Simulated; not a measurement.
# Na2Au: relaxation and properties, part 3 of 3

Aim: for Na2Au, relax cell and atoms and compute bands, density of states and charges.

DFT PBEsol, scalar-relativistic, plane waves, PAW. The steps go on from the part before.

## (4) Electronic structure at the relaxed geometry

The input, input.yaml:

```yaml
crystal:
  lattice:
    - [-3.6406198982, 3.6406198982, 2.7802582854]
    - [3.6406198982, -3.6406198982, 2.7802582854]
    - [3.6406198982, 3.6406198982, -2.7802582854]
  atoms:
    - { symbol: Na, position: [0.6722007473, 0.1722007473, 0.8444014945] }
    - { symbol: Na, position: [0.1722007473, 0.3277992527, 0.5] }
    - { symbol: Na, position: [0.3277992527, 0.8277992527, 0.1555985055] }
    - { symbol: Na, position: [0.8277992527, 0.6722007473, 0.5] }
    - { symbol: Au, position: [0.25, 0.25, 0.0] }
    - { symbol: Au, position: [0.75, 0.75, 0.0] }
basis:
  ecutwfc: 420
kpoints:
  mp_grid: { grid: [8, 8, 8] }
  band_path:
    path:
      - [[0.0, 0.0, 0.0], [0.0, 0.0, 0.5], [-0.5, 0.5, 0.5], [0.0, 0.0, 0.0], [0.3958007, 0.3958007, -0.3958007]]
      - [[-0.3958007, 0.6041993, 0.3958007], [-0.5, 0.5, 0.5]]
      - [[0.0, 0.0, 0.5], [0.25, 0.25, 0.25], [0.0, 0.5, 0.0], [0.0, 0.0, 0.0]]
    npoints: 14
hamiltonian:
  xc: pbesol
scf:
  occupations: { method: gaussian, width: 0.1 }
  n_extra_bands: 15
output:
  forces: true
  stress: true
  eigenvalues: true
  populations: true
  dos: { projected: true, de: 0.02, nscf_kmesh: { grid: [12, 12, 12] } }
  bader: true
  write_density: true
  write_potential: true
  elf: true
  volumetric_format: npy
```

Started as:

```console
$ dft run input.yaml --threads 2 --pin off --max-ram 5120MiB --backend cpu --events-out ev --progress --plain --runs-dir out
```

Standard output:

```text
Warning: RAYON_NUM_THREADS=2 ignored (pool sized by the plan → 2); use --threads N
scf.n_extra_bands = 15 over 37 filled bands (N_el = 74.0): the run solves 52 bands
Engine: dft, x86_64-unknown-linux-gnu
Pseudopotentials: kind: paw
Pseudopotential: Na, paw, valence charge 9, recommended cutoff 420 eV (normal), Na.paw
Pseudopotential: Au, paw, valence charge 19, recommended cutoff 420 eV (normal), Au.paw
Functional definition: PBEsol
  exchange = pbesol_x
  correlation = pbesol_c
Crystal: 6 atoms, lattice volume = 147.399 Å³
Basis set: ecut = 420 eV, 2881 PW (Γ), exchange–correlation on 80×80×80 points (8 copies of the dense FFT grid, shifted against one another)
Bands: 52, of which v1, the nominal top of the filled ones, is band 37 counted from 1 (36 counted from 0)
Symmetry: 16 space group operations
Space group: I4/mcm (ITA 140), of the structure as read, at distance tolerance 5.3e-5 Å
k-points: 59 of 512
Non-local potential: Na, projectors of the file, l = 0: 3, l = 1: 2, l = 2: 1
Non-local potential: Au, projectors of the file, l = 0: 3, l = 1: 2, l = 2: 2, l = 3: 1
PAW form: soft (Blöchl's): semilocal exchange-correlation on the pseudo side does not see the compensation charge
PAW frozen core: Na, regenerated for the run's functional, and the local potential with it (the file was generated under x = pbe(κ = 0.804, μ = 0.2195149727645171), c = pbe(β = 0.06672455060314922))
PAW frozen core: Au, regenerated for the run's functional, and the local potential with it (the file was generated under x = pbe(κ = 0.804, μ = 0.2195149727645171), c = pbe(β = 0.06672455060314922))
PAW one-centre angular grid: Na, 110 points (default); XC on 64 Gauss nodes
PAW one-centre angular grid: Au, 590 points (default); XC on 64 Gauss nodes
Initial density: superposition of atomic densities (neutral atoms: chi_scale 0, normalization atom), corrected by the library's trained network
Initial wavefunctions: pseudopotential atomic-orbital guess
Functional: x = pbesol(κ = 0.804, μ = 0.12345679012345678), c = pbesol(β = 0.046)
SCF iter   1: F=—  HF=-31918.999277 eV  |F-HF|=—  |Δ(HF+E_count)|=         —  Δρ=2.76e-3  dr2=1.26e-2  ethr=1.77e-3  ⟨swp⟩=7.1  Hψ=12311  notcnv=0  defer=220
preconditioner: auto → Kerker (q_TF=auto, 2.432 Å⁻¹)  [metal: Δε(μ)=0.022 eV  Ē_g=9.575 eV  σ=0.100 eV  W_gap=0.12  n_scr=34 (ndim 8)  ℏωp=15.6 eV  f_vac=0.000  D(μ)=2.21/eV (n_scr^D=12)]
SCF iter   2: F=—  HF=-31918.997214 eV  |F-HF|=—  |Δ(HF+E_count)|=   2.06e-3  Δρ=1.32e-3  dr2=6.71e-3  ethr=1.70e-5  ⟨swp⟩=2.6  Hψ=5106  notcnv=0  defer=235
SCF iter   3: F=—  HF=-31918.995714 eV  |F-HF|=—  |Δ(HF+E_count)|=   1.50e-3  Δρ=5.13e-4  dr2=1.97e-3  ethr=9.06e-6  ⟨swp⟩=1.6  Hψ=2621  notcnv=0  defer=235
SCF iter   4: F=—  HF=-31918.995188 eV  |F-HF|=—  |Δ(HF+E_count)|=   5.26e-4  Δρ=1.98e-4  dr2=8.32e-5  ethr=2.67e-6  ⟨swp⟩=2.0  Hψ=3301  notcnv=0  defer=235
SCF iter   5: F=—  HF=-31918.995178 eV  |F-HF|=—  |Δ(HF+E_count)|=   1.02e-5  Δρ=8.04e-5  dr2=1.97e-5  ethr=1.12e-7  ⟨swp⟩=2.1  Hψ=3447  notcnv=0  defer=235
SCF iter   6: F=—  HF=-31918.995174 eV  |F-HF|=—  |Δ(HF+E_count)|=   3.63e-6  Δρ=2.44e-5  dr2=1.81e-6  ethr=2.66e-8  ⟨swp⟩=2.1  Hψ=3378  notcnv=0  defer=235
SCF iter   7: F=—  HF=-31918.995174 eV  |F-HF|=—  |Δ(HF+E_count)|=   1.67e-7  Δρ=9.84e-6  dr2=2.18e-7  ethr=2.45e-9  ⟨swp⟩=2.0  Hψ=3201  notcnv=0  defer=235
SCF iter   8: F=-31918.995174 eV  HF=-31918.995174 eV  |F-HF|=3.21e-9  |Δ(HF+E_count)|=   1.80e-9  Δρ=3.32e-6  dr2=2.03e-8  ethr=1.35e-10  ⟨swp⟩=17.5  Hψ=21831  notcnv=0
SCF 1 converged in 8 iterations: F = -31918.995174 eV  dr2 = 2.03e-8
NSCF: frozen V_eff on 115 k-points
NSCF: frozen V_eff on 163 k-points
SCF converged after 8 iterations
Free energy (F): -31918.995174 eV
Harris-Foulkes:  -31918.995174 eV  (|F-HF|=3.21e-9)
Internal energy: -31918.983849 eV  (E = F + TS)
E sigma→0 (E₀):  -31918.989512 eV
Entropy (-TS):   -0.011325 eV (-1.887 meV/atom)
Fermi energy:    6.749028 eV
--- Per-component energies (eV) ---
  E_band       = -1700.588479
  E_kinetic    = 1694.799856
  E_local      = -11460.208826  (includes V_loc(G=0)·N_el)
  E_nonlocal   = 615.793202
  E_hartree    = 4540.024539
  E_xc         = -606.545873
  E_vxc        = -747.480087  (∫ρ·V_xc dr)
  E_paw        = -20144.468904  (= ΣΔE_a)
  E_vpaw       = -883.552074  (= ΣTr[D̂ρ^β])
  E_aug_tail   = 0.002649  (compensation charges beyond the density's cutoff)
  E_ewald      = -6559.218224
  E_core_change = 0.837733  (= ΣΔE_core)
  E_smearing   = -0.011325  (= −TS)
  E_closure    = -0.000000  (closes the sum)
  Σ components = -31918.995174   (vs F -31918.995174, Δ=0.00e0)
--- Forces (eV/Å), atoms counted from 1 ---
  atom   1  Na    -0.00035692    -0.00035692     0.00000000
  atom   2  Na     0.00035692    -0.00035692     0.00000000
  atom   3  Na     0.00035692     0.00035692     0.00000000
  atom   4  Na    -0.00035692     0.00035692     0.00000000
  atom   5  Au     0.00000000     0.00000000     0.00000000
  atom   6  Au     0.00000000     0.00000000     0.00000000
  max |Σ_I F_I| component: 3.90e-18 eV/Å
--- Stress (GPa, compression-positive) ---
       -0.005523       0.000000       0.000000
        0.000000      -0.005523       0.000000
        0.000000       0.000000      -0.002538
  P = ⅓ Tr σ = -0.0045 GPa (-0.045 kbar)
--- Band table (eV; the first three rows and the last of 59) ---
  k-point 0: bands = ["-98.7121", "-98.7050", "-50.1927", "-50.0900", "-50.0900", "-50.0744", "-50.0744", "-50.0165", "-45.4171", "-45.4148", "-45.4101", "-45.4101", "-17.5577", "-17.5577", "-17.5483", "-17.5432", "-17.5171", "-17.5171", "-17.5063", "-17.4889", "-17.4686", "-17.4686", "-17.4618", "-17.4568", "0.2280", "1.7334", "1.8292", "1.8292", "2.4193", "2.6588", "2.9987", "3.0366", "3.5335", "3.9084", "3.9084", "7.5187", "7.5428", "7.5428", "8.1037", "8.8596", "9.5261", "9.5261", "9.9710", "10.6991", "12.0496", "12.0954", "12.0954", "14.7146", "14.7538", "14.7538", "15.1946", "19.5847"]
  k-point 1: bands = ["-98.7121", "-98.7050", "-50.1927", "-50.0900", "-50.0900", "-50.0744", "-50.0744", "-50.0165", "-45.4170", "-45.4148", "-45.4102", "-45.4101", "-17.5583", "-17.5579", "-17.5472", "-17.5434", "-17.5175", "-17.5169", "-17.5054", "-17.4893", "-17.4694", "-17.4691", "-17.4614", "-17.4570", "0.2551", "1.7820", "1.8267", "1.8402", "2.4336", "2.6469", "3.0031", "3.0282", "3.5134", "3.9084", "3.9085", "6.4849", "7.6208", "8.0268", "8.3601", "8.6983", "9.2693", "9.8987", "10.2155", "11.1089", "11.7348", "12.0207", "12.3733", "14.0730", "14.2825", "15.8971", "16.0811", "18.7206"]
  k-point 2: bands = ["-98.7121", "-98.7050", "-50.1927", "-50.0900", "-50.0900", "-50.0744", "-50.0744", "-50.0165", "-45.4166", "-45.4149", "-45.4104", "-45.4101", "-17.5595", "-17.5582", "-17.5461", "-17.5416", "-17.5194", "-17.5164", "-17.5028", "-17.4907", "-17.4713", "-17.4700", "-17.4608", "-17.4573", "0.3187", "1.8208", "1.8671", "1.9198", "2.4836", "2.6187", "3.0060", "3.0141", "3.4693", "3.9083", "3.9087", "5.4659", "7.7697", "7.9145", "8.5155", "8.8765", "8.8960", "10.5558", "10.6826", "11.3273", "11.6618", "11.9377", "12.8481", "14.2720", "14.3507", "17.0610", "17.1923", "17.2613"]
  k-point 58: bands = ["-98.7121", "-98.7050", "-50.1928", "-50.0900", "-50.0900", "-50.0744", "-50.0744", "-50.0165", "-45.4151", "-45.4151", "-45.4110", "-45.4106", "-17.5726", "-17.5482", "-17.5436", "-17.5291", "-17.5291", "-17.5190", "-17.4958", "-17.4958", "-17.4863", "-17.4614", "-17.4614", "-17.4573", "0.5002", "1.8957", "1.8957", "2.4210", "2.6742", "2.8044", "2.9321", "3.0481", "3.2377", "3.9086", "3.9086", "5.4028", "5.4028", "6.7291", "6.9365", "7.7916", "11.6007", "11.6007", "12.1121", "12.2794", "13.8125", "14.5100", "14.5100", "14.8983", "16.1667", "16.1667", "16.7066", "16.7066"]
--- Löwdin populations: 6 sites ---
  site symbol       q [e]
     0     Na      8.7801
     1     Na      8.7801
     2     Na      8.7801
     3     Na      8.7801
     4     Au     19.2478
     5     Au     19.2478
  spilling = 0.005193 (of n_electrons = 74.000000)
--- Bader charges: 6 sites ---
  site symbol  charge [e]  shift [e]
     0     Na      0.6647     0.0000
     1     Na      0.6647     0.0000
     2     Na      0.6647     0.0000
     3     Na      0.6647     0.0000
     4     Au     -1.3297     0.0000
     5     Au     -1.3292     0.0000
  estimated error of the sums over rays = 2.4e-4 e
```

It took 2.9 min on 2 threads of Intel Xeon at 2.50GHz (Skylake/Cascade Lake), shared host; peak memory 0.94 GiB.

Site by site:

| atom | Löwdin electrons | Bader charge (e) | Bader volume (Å³) |
| --- | --- | --- | --- |
| Na1 | 8.78 | +0.66 | 13.9 |
| Na2 | 8.78 | +0.66 | 13.9 |
| Na3 | 8.78 | +0.66 | 13.9 |
| Na4 | 8.78 | +0.66 | 13.9 |
| Au5 | 19.25 | -1.33 | 46.0 |
| Au6 | 19.25 | -1.33 | 45.9 |

The Löwdin counts miss 0.38 of the 74 electrons, which the atomic orbitals do not span, so they are no charges.

From bands.tsv, the levels nearest the Fermi level at the path's corners, in eV from the Fermi level:

| point | band 34 | band 35 | band 36 | band 37 | band 38 | band 39 | band 40 | band 41 |
| --- | --- | --- | --- | --- | --- | --- | --- | --- |
| Γ | -2.84 | -2.84 | 0.77 | 0.79 | 0.79 | 1.35 | 2.11 | 2.78 |
| X | -2.84 | -2.84 | -2.46 | 0.84 | 1.50 | 1.63 | 1.80 | 2.78 |
| M | -2.84 | -2.84 | -1.35 | -1.35 | -0.02 | 0.19 | 1.04 | 4.85 |
| Γ | -2.84 | -2.84 | 0.77 | 0.79 | 0.79 | 1.35 | 2.11 | 2.78 |
| Z | -3.21 | -3.21 | -1.72 | -0.93 | -0.93 | 0.15 | 3.10 | 3.53 |
| Z0 | -3.21 | -3.21 | -1.72 | -0.93 | -0.93 | 0.15 | 3.10 | 3.53 |
| M | -2.84 | -2.84 | -1.35 | -1.35 | -0.02 | 0.19 | 1.04 | 4.85 |
| X | -2.84 | -2.84 | -2.46 | 0.84 | 1.50 | 1.63 | 1.80 | 2.78 |
| P | -3.95 | -3.73 | -3.73 | -0.84 | -0.84 | 3.28 | 3.28 | 4.19 |
| N | -3.95 | -3.86 | -3.86 | 0.18 | 0.18 | 1.11 | 1.11 | 3.68 |
| Γ | -2.84 | -2.84 | 0.77 | 0.79 | 0.79 | 1.35 | 2.11 | 2.78 |

States per cell in windows of 1 eV, from dos.tsv and pdos.tsv (zero at the Fermi level):

```csv
from,to,total,Na 3s,Au 6s,Au 5d
-6,-5,0.81,0.09,0.31,0.39
-5,-4,10.11,0.61,0.62,8.83
-4,-3,9.73,0.23,0.83,8.62
-3,-2,1.58,0.18,0.22,1.15
-2,-1,1.28,0.82,0.23,0.15
-1,0,1.69,1.08,0.27,0.13
0,1,2.02,1.18,0.20,0.08
1,2,2.45,0.87,0.22,0.08
2,3,2.48,0.53,0.19,0.05
3,4,2.29,0.32,0.16,0.03
4,5,2.80,0.40,0.11,0.02
5,6,2.70,0.24,0.06,0.01
```

Below -6 eV lie 49 or so more states.

The maps below are laid out on this run's own conventional cell (a, b, c = 7.281, 7.281, 5.561 Å).

Density in a lattice plane of the grid's cell (edges 7.28 and 7.28 Å, at 0.000 of the third edge), which holds Na.

Ten even steps from '0' (0.03 e/Å³) to '9' (16.98 e/Å³):
```
000000000000000000000000
000000000000000121000000
000000000000000597100000
000000000000000596100000
000011000000000011000000
000596100000000000000000
000597100000000000000000
000121000000000000000000
000000000000000000000000
000000000000000000000000
000000000000000000000000
000000000000000000012100
000000000000000000179500
000000000000000000169500
000000011000000000011000
000000169500000000000000
000000179500000000000000
000000012100000000000000
000000000000000000000000
000000000000000000000000
```
Columns run along the first of these edges and rows up along the second, over one cell in 24 and 20 even steps from the bottom left corner. Atoms in the plane (fractional): Na at (0.17, 0.67), Na at (0.33, 0.17), Na at (0.83, 0.33), Na at (0.67, 0.83).

ELF in the same plane.

Values, 12 rows by 12 columns:
```
0.29 0.28 0.26 0.21 0.23 0.31 0.05 0.18 0.57 0.20 0.13 0.28
0.26 0.13 0.04 0.04 0.14 0.23 0.02 0.57 0.23 0.58 0.04 0.26
0.08 0.20 0.58 0.35 0.04 0.21 0.08 0.20 0.58 0.35 0.04 0.21
0.02 0.57 0.23 0.58 0.04 0.26 0.26 0.13 0.04 0.04 0.14 0.23
0.05 0.18 0.57 0.20 0.13 0.28 0.29 0.28 0.26 0.21 0.23 0.31
0.26 0.05 0.02 0.08 0.26 0.29 0.30 0.29 0.26 0.08 0.02 0.05
0.05 0.31 0.23 0.21 0.26 0.28 0.29 0.28 0.13 0.20 0.57 0.18
0.02 0.23 0.14 0.04 0.04 0.13 0.26 0.26 0.04 0.58 0.23 0.57
0.08 0.21 0.04 0.35 0.58 0.20 0.08 0.21 0.04 0.35 0.58 0.20
0.26 0.26 0.04 0.58 0.23 0.57 0.02 0.23 0.14 0.04 0.04 0.13
0.29 0.28 0.13 0.20 0.57 0.18 0.05 0.31 0.23 0.21 0.26 0.28
0.30 0.29 0.26 0.08 0.02 0.05 0.26 0.05 0.02 0.08 0.26 0.29
```
Columns run along the first of these edges and rows up along the second, over one cell in 12 and 12 even steps from the bottom left corner. Atoms in the plane (fractional): Na at (0.17, 0.67), Na at (0.33, 0.17), Na at (0.83, 0.33), Na at (0.67, 0.83).

Both are smooth fields of the valence electrons: close to the nuclei they are not physical.

Outside the cores ELF peaks at 0.46 between the atoms, 2.3 Å from Na.

## (5) Outcome

The summary covers parts 1 to 3. Changes of volume or cell count from the first structure of part 1.

| quantity | value |
| --- | --- |
| relaxed cell (conventional) | a = 7.281 Å, b = 7.281 Å, c = 5.561 Å, α = 90.00°, β = 90.00°, γ = 90.00° |
| space group (0.01 Å) | I4/mcm (No. 140) |
| volume | 24.57 Å³/atom |
| formation energy (elements from runs with the same settings, not shown) | -0.22 eV/atom |
| gap | none (metal) |
| states at the Fermi level | 1.86 per eV per cell |
| Bader charges | Na +0.66, Au -1.33 e |

The cell shrank by 3.0 % in volume on relaxing. The start is a reported cell, which holds thermal expansion that this zero-temperature run lacks. Measured lattice constant a of Na2Au: 7.415 Å (quoted in “Na-Au intermetallic compounds formed under high pressure at room temperature”, 2011, arxiv:1107.1193). This calculation gives 7.281 Å (-1.8 %). A measured lattice constant c of Na2Au is 5.522 Å (quoted in “Na-Au intermetallic compounds formed under high pressure at room temperature”, 2011, arxiv:1107.1193); the calculated 5.561 Å misses it by +0.7 %. That is the cell relaxed with PBEsol, without thermal expansion or zero-point motion. It comes out metallic. Of the projected weight within 0.25 eV of the Fermi level, the largest part is Na 3s (76 %). The projections leave out shells that the potentials don't hold, such as empty d states. Charge transfer between the atoms is strong (Bader charges up to 1.3 e). These runs have no spin-orbit coupling; with Au it would split and shift bands.
